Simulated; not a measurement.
**YSe (Fm-3m): convergence test of the k-point mesh, by script**

Wanted for YSe (Fm-3m): a convergence test of the k-point mesh.

Program: an electronic-structure code through its Python package. Level of theory: DFT r2SCAN, plane waves, PAW. These are calculated values, not measurements.

## (1) The structure

It takes space group Fm-3m (No. 225, cubic). The conventional cell has a = 5.703 Å, b = 5.703 Å, c = 5.703 Å, α = 90.00°, β = 90.00°, γ = 90.00°. Around Y (site symmetry m-3m) lie 6 Se at 2.85 Å. Se (site symmetry m-3m) is surrounded by 6 Y at 2.85 Å.

The script holds or builds the structure itself.

## (2) The code

Contents of yse_kconv.py:

```python
import dft as az
import matplotlib.pyplot as plt


def main() -> None:
    lattice = az.Lattice.of(
        (0.0, 2.8515, 2.8515),
        (2.8515, 0.0, 2.8515),
        (2.8515, 2.8515, 0.0),
    )
    sites = [
        ("Y", (0.5, 0.5, 0.5)),
        ("Se", (0.0, 0.0, 0.0)),
    ]
    system = az.Crystal(lattice=lattice)
    for symbol, position in sites:
        system = system.atom(symbol, position)

    base = (
        system.calculation()
        .basis(530)
        .functional("r2SCAN")
        .occupations(az.OccupationsMethod.GAUSSIAN, width=100 * az.meV)
    )

    rows = []
    for value in [0.8, 0.6, 0.5, 0.4, 0.33]:
        report = base.kpoints(spacing=value).run().report
        rows.append((value, report["free_energy_ev"] / len(report["lattice"]["sites"]), report["n_iterations"], report["n_kpoints"]))

    print("spacing (1/A)   F/atom (eV)    iterations      k-points")
    for row in rows:
        print(f"{str(row[0]):>12s}  {row[1]:12.5f}  {row[2]:12d}  {row[3]:12d}")

    for row in rows[:-1]:
        shift = 1000 * (row[1] - rows[-1][1])
        print(f"{row[0]}: {shift:+.2f} meV/atom" + ("  (within 5 meV)" if abs(shift) < 5 else ""))
    plt.figure(figsize=(4.5, 3))
    plt.plot([str(row[0]) for row in rows], [1000 * (row[1] - rows[-1][1]) for row in rows], "o-")
    plt.xlabel("spacing (1/A)")
    plt.ylabel("F - F(last) (meV/atom)")
    plt.tight_layout()
    plt.savefig("kconv.png", dpi=100)


if __name__ == "__main__":
    main()
```

## (3) The run

Started as:

```console
$ python yse_kconv.py
```

Standard output:

```text
spacing (1/A)   F/atom (eV)    iterations      k-points
         0.8   -4670.89747             6             4
         0.6   -4670.94380             7             8
         0.5   -4670.94380             7             8
         0.4   -4670.94405             7            10
        0.33   -4670.95129             7            16
0.8: +53.82 meV/atom
0.6: +7.49 meV/atom
0.5: +7.49 meV/atom
0.4: +7.24 meV/atom
```

Wall time 10 s (1 thread of Arm Neoverse V1, shared host); peak memory 0.49 GiB.

## (4) Run by run

From the records of these 5 runs:

```csv
run,k spacing,energy from run 5 (meV/atom),SCF cycles,CPU time (s)
1,0.8,53.82,6,1.2
2,0.6,7.49,7,1.4
3,0.5,7.49,7,1.4
4,0.4,7.24,7,1.6
5,0.33,0.00,7,2.1
```

Energies are free energies F = E - TS of the smeared occupations. 

## (5) What came out

| quantity | value |
| --- | --- |
| runs compared | 5 |
| last run but one, from the last | +7.24 meV/atom |
| within 5 meV/atom of the last run from | no earlier run |

The last two runs still differ by 7.2 meV/atom, so the sweep hasn't reached convergence. Reading the output:
- The cell holds an odd number of electrons and is run without spin, so a magnetic state may lie lower.
- The free energy holds a sizeable smearing term, which stands for no physical temperature.
- The starting cell is as deposited in a crystallographic database.
- Shifts are counted from the finest mesh, which is itself no proven limit.
